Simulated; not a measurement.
# BaTiO3: P on a O site

Aim: put P on a O site into a supercell of BaTiO3 (R3m host), relax it, and see where its spin, its levels and any extra charge sit.

Program: an electronic-structure code. Level of theory: DFT PBE, scalar-relativistic, plane waves, PAW. These are calculated values, not measurements.

**1. Starting point**

The structure is trigonal, space group R3m (No. 160). The conventional cell has a = 5.655 Å, b = 5.655 Å, c = 6.955 Å, α = 90.00°, β = 90.00°, γ = 120.00°. Around Ba (site symmetry 3m) lie 12 O at 2.79 to 2.89 Å. Ti (site symmetry 3m) has 6 O at 1.87 to 2.14 Å in its first shell of neighbours. 

Structure file:

```xyz
40
Lattice="5.6547 3.2648 4.6368 -5.6547 3.2648 4.6368 0.0000 -6.5295 4.6368" Properties=species:S:1:pos:R:3 pbc="T T T"
Ba    0.0000    0.0000    0.0000
Ba    0.0000   -3.2648    2.3184
Ba   -2.8274    1.6324    2.3184
Ba   -2.8274   -1.6324    4.6368
Ba    2.8274    1.6324    2.3184
Ba    2.8274   -1.6324    4.6368
Ba    0.0000    3.2648    4.6368
Ba    0.0000    0.0000    6.9552
Ti    0.0000    0.0000    3.3698
Ti    0.0000   -3.2648    5.6882
Ti   -2.8274    1.6324    5.6882
Ti   -2.8274   -1.6324    8.0066
Ti    2.8274    1.6324    5.6882
Ti    2.8274   -1.6324    8.0066
Ti    0.0000    3.2648    8.0066
Ti    0.0000    0.0000   10.3250
O     0.0000    1.6033    2.3988
O     0.0000   -1.6614    4.7172
O    -2.8274    3.2357    4.7172
O    -2.8274   -0.0291    7.0356
O     2.8274    3.2357    4.7172
O     2.8274   -0.0291    7.0356
O     0.0000    4.8681    7.0356
O     0.0000    1.6033    9.3540
O    -1.3885   -0.8017    2.3988
O    -1.3885   -4.0664    4.7172
O    -4.2159    0.8307    4.7172
O    -4.2159   -2.4340    7.0356
O     1.4388    0.8307    4.7172
O     1.4388   -2.4340    7.0356
O    -1.3885    2.4631    7.0356
O    -1.3885   -0.8017    9.3540
O     1.3885   -0.8017    2.3988
O     1.3885   -4.0664    4.7172
O    -1.4388    0.8307    4.7172
O    -1.4388   -2.4340    7.0356
O     4.2159    0.8307    4.7172
O     4.2159   -2.4340    7.0356
O     1.3885    2.4631    7.0356
O     1.3885   -0.8017    9.3540
```

The runs take a perfect supercell of 40 atoms; the defect goes to fractional position (0.254, 0.254, 0.009).

**2. The perfect supercell**

File input.yaml:

```yaml
crystal:
  lattice:
    - [5.654733, 3.264762, 4.636787]
    - [-5.654733, 3.264762, 4.636787]
    - [0.0, -6.529523, 4.636787]
  atoms:
    - { symbol: Ba, position: [0.0, 0.0, 0.0] }
    - { symbol: Ba, position: [0.0, 0.0, 0.5] }
    - { symbol: Ba, position: [0.0, 0.5, 0.0] }
    - { symbol: Ba, position: [0.0, 0.5, 0.5] }
    - { symbol: Ba, position: [0.5, 0.0, 0.0] }
    - { symbol: Ba, position: [0.5, 0.0, 0.5] }
    - { symbol: Ba, position: [0.5, 0.5, 0.0] }
    - { symbol: Ba, position: [0.5, 0.5, 0.5] }
    - { symbol: Ti, position: [0.24225, 0.24225, 0.24225] }
    - { symbol: Ti, position: [0.24225, 0.24225, 0.74225] }
    - { symbol: Ti, position: [0.24225, 0.74225, 0.24225] }
    - { symbol: Ti, position: [0.24225, 0.74225, 0.74225] }
    - { symbol: Ti, position: [0.74225, 0.24225, 0.24225] }
    - { symbol: Ti, position: [0.74225, 0.24225, 0.74225] }
    - { symbol: Ti, position: [0.74225, 0.74225, 0.24225] }
    - { symbol: Ti, position: [0.74225, 0.74225, 0.74225] }
    - { symbol: O, position: [0.2543, 0.2543, 0.00875] }
    - { symbol: O, position: [0.2543, 0.2543, 0.50875] }
    - { symbol: O, position: [0.2543, 0.7543, 0.00875] }
    - { symbol: O, position: [0.2543, 0.7543, 0.50875] }
    - { symbol: O, position: [0.7543, 0.2543, 0.00875] }
    - { symbol: O, position: [0.7543, 0.2543, 0.50875] }
    - { symbol: O, position: [0.7543, 0.7543, 0.00875] }
    - { symbol: O, position: [0.7543, 0.7543, 0.50875] }
    - { symbol: O, position: [0.00875, 0.2543, 0.2543] }
    - { symbol: O, position: [0.00875, 0.2543, 0.7543] }
    - { symbol: O, position: [0.00875, 0.7543, 0.2543] }
    - { symbol: O, position: [0.00875, 0.7543, 0.7543] }
    - { symbol: O, position: [0.50875, 0.2543, 0.2543] }
    - { symbol: O, position: [0.50875, 0.2543, 0.7543] }
    - { symbol: O, position: [0.50875, 0.7543, 0.2543] }
    - { symbol: O, position: [0.50875, 0.7543, 0.7543] }
    - { symbol: O, position: [0.2543, 0.00875, 0.2543] }
    - { symbol: O, position: [0.2543, 0.00875, 0.7543] }
    - { symbol: O, position: [0.2543, 0.50875, 0.2543] }
    - { symbol: O, position: [0.2543, 0.50875, 0.7543] }
    - { symbol: O, position: [0.7543, 0.00875, 0.2543] }
    - { symbol: O, position: [0.7543, 0.00875, 0.7543] }
    - { symbol: O, position: [0.7543, 0.50875, 0.2543] }
    - { symbol: O, position: [0.7543, 0.50875, 0.7543] }
basis:
  ecutwfc: 420
  fft_grid_basis: typed
kpoints:
  mp_grid: { grid: [3, 3, 3] }
hamiltonian:
  xc: pbe
  pseudopotentials: { kind: paw }
scf:
  occupations: { method: gaussian, width: 0.05 }
output:
  forces: true
  stress: false
  eigenvalues: true
  bader: false
  write_density: true
  volumetric_format: npy
```

Launch:

```bash
dft run input.yaml --threads 4 --pin off --max-ram 10240MiB --backend cpu --events-out ev --progress --plain --runs-dir out
```

The program printed, cut to the lines that bear on the results:

```text
Warning: RAYON_NUM_THREADS=4 ignored (pool sized by the plan → 4); use --threads N
[...]
Pseudopotentials: kind: paw
Pseudopotential: Ba, paw, valence charge 10, recommended cutoff 420 eV (normal), Ba.paw
Pseudopotential: Ti, paw, valence charge 12, recommended cutoff 420 eV (normal), Ti.paw
Pseudopotential: O, paw, valence charge 6, recommended cutoff 420 eV (normal), O.paw
Functional definition: PBE
[...]
Crystal: 40 atoms, lattice volume = 513.608 Å³
Basis set: ecut = 420 eV, 9993 PW (Γ), exchange–correlation on 108×108×108 points (8 copies of the dense FFT grid, shifted against one another)
Bands: 200, of which v1, the nominal top of the filled ones, is band 160 counted from 1 (159 counted from 0)
[...]
SCF iter   7: F=-81276.740800 eV  HF=-81276.740800 eV  |F-HF|=5.57e-9  |Δ(HF+E_count)|=   5.26e-8  Δρ=2.16e-6  dr2=1.32e-8  ethr=3.13e-11  ⟨swp⟩=8.8  Hψ=4041  notcnv=0
[...]
SCF converged after 7 iterations
Free energy (F): -81276.740800 eV
[...]
E sigma→0 (E₀):  -81276.740800 eV
Fermi energy:    11.450787 eV
[...]
--- Forces (eV/Å), atoms counted from 1 ---
  atom   1  Ba    -0.00000000    -0.00000000    -0.13520238
  atom   2  Ba    -0.00000000    -0.00000000    -0.13520238
  atom   3  Ba    -0.00000000    -0.00000000    -0.13520238
  atom   4  Ba    -0.00000000    -0.00000000    -0.13520238
  atom   5  Ba    -0.00000000    -0.00000000    -0.13520238
  atom   6  Ba    -0.00000000    -0.00000000    -0.13520238
  atom   7  Ba    -0.00000000    -0.00000000    -0.13520238
  atom   8  Ba    -0.00000000    -0.00000000    -0.13520238
[...]
--- Band table (eV; the first three rows and the last of 6) ---
[...]
```

Run time: 20 s. Hardware: 4 threads of Arm Neoverse V1, shared host; peak memory 2.2 GiB.

(Part 1 of 4 ends here.)
